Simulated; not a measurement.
**GaHO₂ (singlet): correlated methods under varied settings at a displaced geometry (v1)**

What do other methods and options give for GaHO₂ (singlet) at this geometry, and how long do they take?

Method: the settings change from run to run; program: unnamed code, Gaussian basis.

23 further runs of the same task are left out: 14 that didn't finish, 9 set aside as unsound or not needed.

### 1 What is computed

The geometry is a PBE0/def2-TZVP stationary point (not a proven minimum) with its atoms shifted at random (size 0.040 Å). No spin-orbit coupling is included. The filled d shell of Ga may be among the frozen orbitals whatever the setting's name suggests; the logs give the count.

4 atoms, charge 0, spin multiplicity 1.

Atoms are counted from 1 here; the program's logs count them from 0.

Bond lengths: O1–Ga2 1.655 Å, Ga2–O3 1.787 Å, O3–H4 0.898 Å. Angles: O1–Ga2–O3 178.2°, Ga2–O3–H4 117.0°.

### 2 MP2 on UHF/cc-pVDZ

File in.yaml:

```yaml
crystal:
  periodic: [false, false, false]
  atoms:
    - {symbol: O, position_ang: [0.002328, -0.152908, 2.242188]}
    - {symbol: Ga, position_ang: [0.001525, -0.173851, 0.587598]}
    - {symbol: O, position_ang: [0.049463, -0.226132, -1.197988]}
    - {symbol: H, position_ang: [-0.053316, 0.552891, -1.631797]}
basis:
  gaussian: {orbitals: cc-pVDZ}
magnetization: {spin_polarized: true, initial_magnetization: 0}
correlation: {method: mp2, electrons: valence}
accuracy: high
```

The run is started by

```
$ dft run in.yaml --threads 1 --pin off --events-out ev --progress --plain --max-ram 2393MiB
```

Log:

```text
Functional definition: HF
  name "HF"
  cite "Fock, Z. Phys. 61, 126 (1930) doi:10.1007/BF01340294"
  parent pbe
  exchange = exact_x
  correlation = 0
1209 factors; integrals over basis functions are off by at most 4.4e-9 eV
mean field evaluation 1: about -56416.5303 eV, gradient 3.8e1 eV
mean field evaluation 2: about -56416.5484 eV, gradient 3.8e1 eV
mean field evaluation 4: about -56422.4372 eV, gradient 5.6e0 eV
mean field evaluation 8: about -56422.5644 eV, gradient 4.9e-4 eV
mean field evaluation 16: about -56422.4793 eV, gradient 9.3e-1 eV
mean field evaluation 32: about -56419.2210 eV, gradient 4.9e0 eV
mean field -56422.56438025 eV, -2073.4909963865 hartree, gradient 2.6e-8 eV, S^2 0.000000; 7 other end points of the search recorded, 0 dependent functions left out
11 core orbitals not correlated: weight in the atoms' cores, before any rotation towards them, 1.000 or more for the frozen orbitals, at most 0.000 for the correlated occupied ones
reference -56422.56438025 eV, -2073.4909963865 hartree; 13, 13 occupied and 36, 36 virtual orbitals, 1209 factors
second order -12.92898910 eV of doubles, -0.00000000 eV of singles
Total energy: -56435.49336935 eV, -2073.9661279723 hartree
```

Run time: 19 s. Hardware: 1 thread of Intel Xeon at 2.50GHz, shared host.

From the report: ⟨S²⟩ of the determinant 0.000 (pure singlet: 0.00).

### 3 BCCD on RHF/cc-pVDZ

in.yaml: that of step 2 with these lines changed.

```diff
@@ -8,5 +8,4 @@
 basis:
-  gaussian: {orbitals: cc-pVDZ}
-magnetization: {spin_polarized: true, initial_magnetization: 0}
-correlation: {method: mp2, electrons: valence}
-accuracy: high
+  gaussian: {orbitals: cc-pVDZ, fitting: {mean_field: def2-universal-jkfit}}
+magnetization: {spin_polarized: false}
+correlation: {method: bccd, electrons: valence}
```

The command is unchanged.

Log:

```text
Functional definition: HF
  name "HF"
  cite "Fock, Z. Phys. 61, 126 (1930) doi:10.1007/BF01340294"
  parent pbe
  exchange = exact_x
  correlation = 0
438 factors; integrals over basis functions are off by at most 1.7e-1 eV
mean field evaluation 1: about -56416.5491 eV, gradient 5.4e1 eV
mean field evaluation 2: about -56415.5085 eV, gradient 6.0e1 eV
mean field evaluation 4: about -56422.5503 eV, gradient 1.9e0 eV
mean field evaluation 8: about -56422.5598 eV, gradient 1.1e-6 eV
mean field -56422.55976724 eV, -2073.4908268613 hartree, gradient 1.1e-6 eV, S^2 0.000000; 0 other end points of the search recorded, 0 dependent functions left out
11 core orbitals not correlated: weight in the atoms' cores, before any rotation towards them, 1.000 or more for the frozen orbitals, at most 0.000 for the correlated occupied ones
reference -56422.55976724 eV, -2073.4908268613 hartree; 13, 13 occupied and 36, 36 virtual orbitals, 438 factors
second order -12.93082896 eV of doubles, -0.00000000 eV of singles
cycle   1  -12.02220668 eV  change    9.1e-1 eV  update   1.8e-1
cycle   2  -12.60097438 eV  change   -5.8e-1 eV  update   1.2e-1
cycle   3  -12.76300820 eV  change   -1.6e-1 eV  update   4.2e-2
cycle   4  -12.76817489 eV  change   -5.2e-3 eV  update   1.9e-2
cycle   5  -12.74908137 eV  change    1.9e-2 eV  update   3.8e-3
cycle   6  -12.74834371 eV  change    7.4e-4 eV  update   2.4e-3
cycle   7  -12.74849607 eV  change   -1.5e-4 eV  update   9.7e-4
cycle   8  -12.74806760 eV  change    4.3e-4 eV  update   4.6e-4
cycle   9  -12.74784907 eV  change    2.2e-4 eV  update   1.4e-4
cycle  10  -12.74800546 eV  change   -1.6e-4 eV  update   6.2e-5
cycle  11  -12.74796006 eV  change    4.5e-5 eV  update   3.1e-5
cycle  12  -12.74795649 eV  change    3.6e-6 eV  update   1.9e-5
Total energy: -56435.30772373 eV, -2073.9593056215 hartree
```

Run time: 7.5 s. Hardware: 1 thread of Intel Xeon at 2.50GHz, shared host.

From the report: correlation -12.7480 eV; largest double amplitude 0.06.

### 4 MP2 on RHF/cc-pVDZ

in.yaml: that of step 3 with these lines changed.

```diff
@@ -10,2 +10,4 @@
 magnetization: {spin_polarized: false}
-correlation: {method: bccd, electrons: valence}
+correlation: {method: mp2, electrons: outside_noble_gas}
+accuracy: high
+scf: {lower_state_search: full}
```

The command is unchanged.

Log:

```text
Functional definition: HF
  name "HF"
  cite "Fock, Z. Phys. 61, 126 (1930) doi:10.1007/BF01340294"
  parent pbe
  exchange = exact_x
  correlation = 0
438 factors; integrals over basis functions are off by at most 1.7e-1 eV
mean field evaluation 1: about -56416.5491 eV, gradient 5.4e1 eV
mean field evaluation 2: about -56415.5084 eV, gradient 6.0e1 eV
mean field evaluation 4: about -56422.5504 eV, gradient 1.9e0 eV
mean field evaluation 8: about -56422.5598 eV, gradient 1.1e-8 eV
mean field -56422.55976759 eV, -2073.4908268745 hartree, gradient 1.1e-8 eV, S^2 0.000000; 0 other end points of the search recorded, 0 dependent functions left out
16 core orbitals not correlated, not the lowest: weight in the atoms' cores, before any rotation towards them, 0.607 or more for the frozen orbitals, at most 0.200 for the correlated occupied ones
reference -56422.55976759 eV, -2073.4908268745 hartree; 8, 8 occupied and 36, 36 virtual orbitals, 438 factors
second order -12.44520329 eV of doubles, -0.00000000 eV of singles
Total energy: -56435.00497089 eV, -2073.9481796598 hartree
```

Run time: 2.7 s. Hardware: 1 thread of Intel Xeon at 2.50GHz, shared host.

### 5 CCSD(T)/def2-SVP

File in.yaml:

```yaml
crystal:
  periodic: [false, false, false]
  atoms:
    - {symbol: O, position_ang: [0.002328, -0.152908, 2.242188]}
    - {symbol: Ga, position_ang: [0.001525, -0.173851, 0.587598]}
    - {symbol: O, position_ang: [0.049463, -0.226132, -1.197988]}
    - {symbol: H, position_ang: [-0.053316, 0.552891, -1.631797]}
basis:
  gaussian: {orbitals: def2-SVP}
magnetization: {spin_polarized: true, initial_magnetization: 0}
hamiltonian: {xc: {name: PBE0}}
correlation: {method: ccsd_t, electrons: outside_noble_gas}
scf: {lower_state_search: light}
```

Same command.

Log:

```text
Functional definition: PBE0
  name "PBE0"
  cite "Adamo & Barone, J. Chem. Phys. 110, 6158 (1999) doi:10.1063/1.478522"
  cite "Perdew, Burke & Ernzerhof, Phys. Rev. Lett. 77, 3865 (1996) doi:10.1103/PhysRevLett.77.3865"
  parent pbe
  parameter a = 0.25
  parameter kappa = 0.804
  parameter beta = 0.06672455060314922
  exchange = (1 - a)*pbe_x(kappa = kappa, mu = beta*pi^2/3) + a*exact_x
  correlation = pbe_c(beta = beta)
625 factors; integrals over basis functions are off by at most 1.3e-3 eV
mean field evaluation 1: about -56453.4536 eV, gradient 5.8e1 eV
mean field evaluation 2: about -56453.5059 eV, gradient 5.8e1 eV
mean field evaluation 4: about -56454.2847 eV, gradient 5.3e1 eV
mean field evaluation 8: about -56466.4099 eV, gradient 9.7e-1 eV
mean field evaluation 16: about -56466.4147 eV, gradient 2.4e-4 eV
mean field evaluation 32: about -56405.3444 eV, gradient 7.0e1 eV
mean field -56466.41466067 eV, -2075.1024644692 hartree, gradient 8.0e-6 eV, S^2 0.000000; 0 other end points of the search recorded, 0 dependent functions left out
16 core orbitals not correlated, not the lowest: weight in the atoms' cores, before any rotation towards them, 0.550 or more for the frozen orbitals, at most 0.236 for the correlated occupied ones
reference -56412.40784772 eV, -2073.1177507003 hartree; 8, 8 occupied and 41, 41 virtual orbitals, 625 factors
second order -13.37118709 eV of doubles, -0.45994672 eV of singles
cycle   1  -11.80740140 eV  change     2.0e0 eV  update   2.3e-1
cycle   2  -12.63906314 eV  change   -8.3e-1 eV  update   1.6e-1
cycle   3  -12.75813828 eV  change   -1.2e-1 eV  update   2.3e-2
cycle   4  -12.78790700 eV  change   -3.0e-2 eV  update   9.4e-3
cycle   5  -12.78787767 eV  change    2.9e-5 eV  update   3.3e-3
cycle   6  -12.78696621 eV  change    9.1e-4 eV  update   1.5e-3
cycle   7  -12.78577052 eV  change    1.2e-3 eV  update   6.0e-4
cycle   8  -12.78560683 eV  change    1.6e-4 eV  update   2.6e-4
cycle   9  -12.78587143 eV  change   -2.6e-4 eV  update   1.1e-4
cycle  10  -12.78590456 eV  change   -3.3e-5 eV  update   3.5e-5
cycle  11  -12.78586962 eV  change    3.5e-5 eV  update   1.6e-5
cycle  12  -12.78587752 eV  change   -7.9e-6 eV  update   9.2e-6
perturbative correction -0.55194269 eV, -0.0202835199 hartree
Total energy: -56425.74566794 eV, -2073.6079065526 hartree
```

Wall time 17 s (1 thread of Intel Xeon at 2.50GHz, shared host).

From the report: ⟨S²⟩ of the determinant 0.000 (pure singlet: 0.00); correlation -13.3378 eV; T1 0.014; largest double amplitude 0.05. The orbitals are Kohn-Sham ones, so correlation energy and T1 don't compare with those on Hartree-Fock orbitals.

### 6 NEVPT2(8,7)/STO-3G

File in.yaml:

```yaml
crystal:
  periodic: [false, false, false]
  atoms:
    - {symbol: O, position_ang: [0.002328, -0.152908, 2.242188]}
    - {symbol: Ga, position_ang: [0.001525, -0.173851, 0.587598]}
    - {symbol: O, position_ang: [0.049463, -0.226132, -1.197988]}
    - {symbol: H, position_ang: [-0.053316, 0.552891, -1.631797]}
basis:
  gaussian: {orbitals: STO-3G, fitting: {mean_field: def2-universal-jkfit}}
correlation: {method: sc_nevpt2, electrons: all, active_space: {window: {electrons: 8, orbitals: 7}, states: [{multiplicity: 1, weights: [1, 1]}], root: 1}}
scf: {lower_state_search: off}
```

Same command.

Log:

```text
Functional definition: HF
  name "HF"
  cite "Fock, Z. Phys. 61, 126 (1930) doi:10.1007/BF01340294"
  parent pbe
  exchange = exact_x
  correlation = 0
these checks for a lower state are left out or cut short: stability, starts, cluster_reference, orbital_swaps, neighbouring_geometries, increment
438 factors; integrals over basis functions are off by at most 1.6e-2 eV
mean field evaluation 1: about -55750.0389 eV, gradient 4.9e1 eV
mean field evaluation 2: about -55730.4543 eV, gradient 1.1e2 eV
mean field evaluation 4: about -55759.1566 eV, gradient 2.7e0 eV
mean field evaluation 8: about -55759.1880 eV, gradient 2.1e-6 eV
mean field -55759.18797452 eV, -2049.1123631284 hartree, gradient 2.1e-6 eV, S^2 0.000000; 0 other end points of the search recorded, 0 dependent functions left out
reference -55759.18797452 eV, -2049.1123631284 hartree; 24, 24 occupied and 5, 5 virtual orbitals, 438 factors
state -55762.88217183 eV, -2049.2481223756 hartree
state -55757.94988107 eV, -2049.0668640333 hartree
state -55762.88217183 eV, -2049.2481223756 hartree; corrected -55765.34256944 eV, -2049.3385403200 hartree
state -55757.94988107 eV, -2049.0668640333 hartree; corrected -55760.54316031 eV, -2049.1621652878 hartree
Total energy: -55760.54316031 eV, -2049.1621652878 hartree
Checks for a lower state left out: stability, starts, cluster_reference, orbital_swaps, neighbouring_geometries, increment
```

It took 21 s on 1 thread of Intel Xeon at 2.50GHz, shared host.

From the report: 1,225 determinants; active occupations (of the averaged states) 1.99, 1.95, 1.91, 1.44, 0.58, 0.08, 0.05.

(Continued in part 2 of 2.)
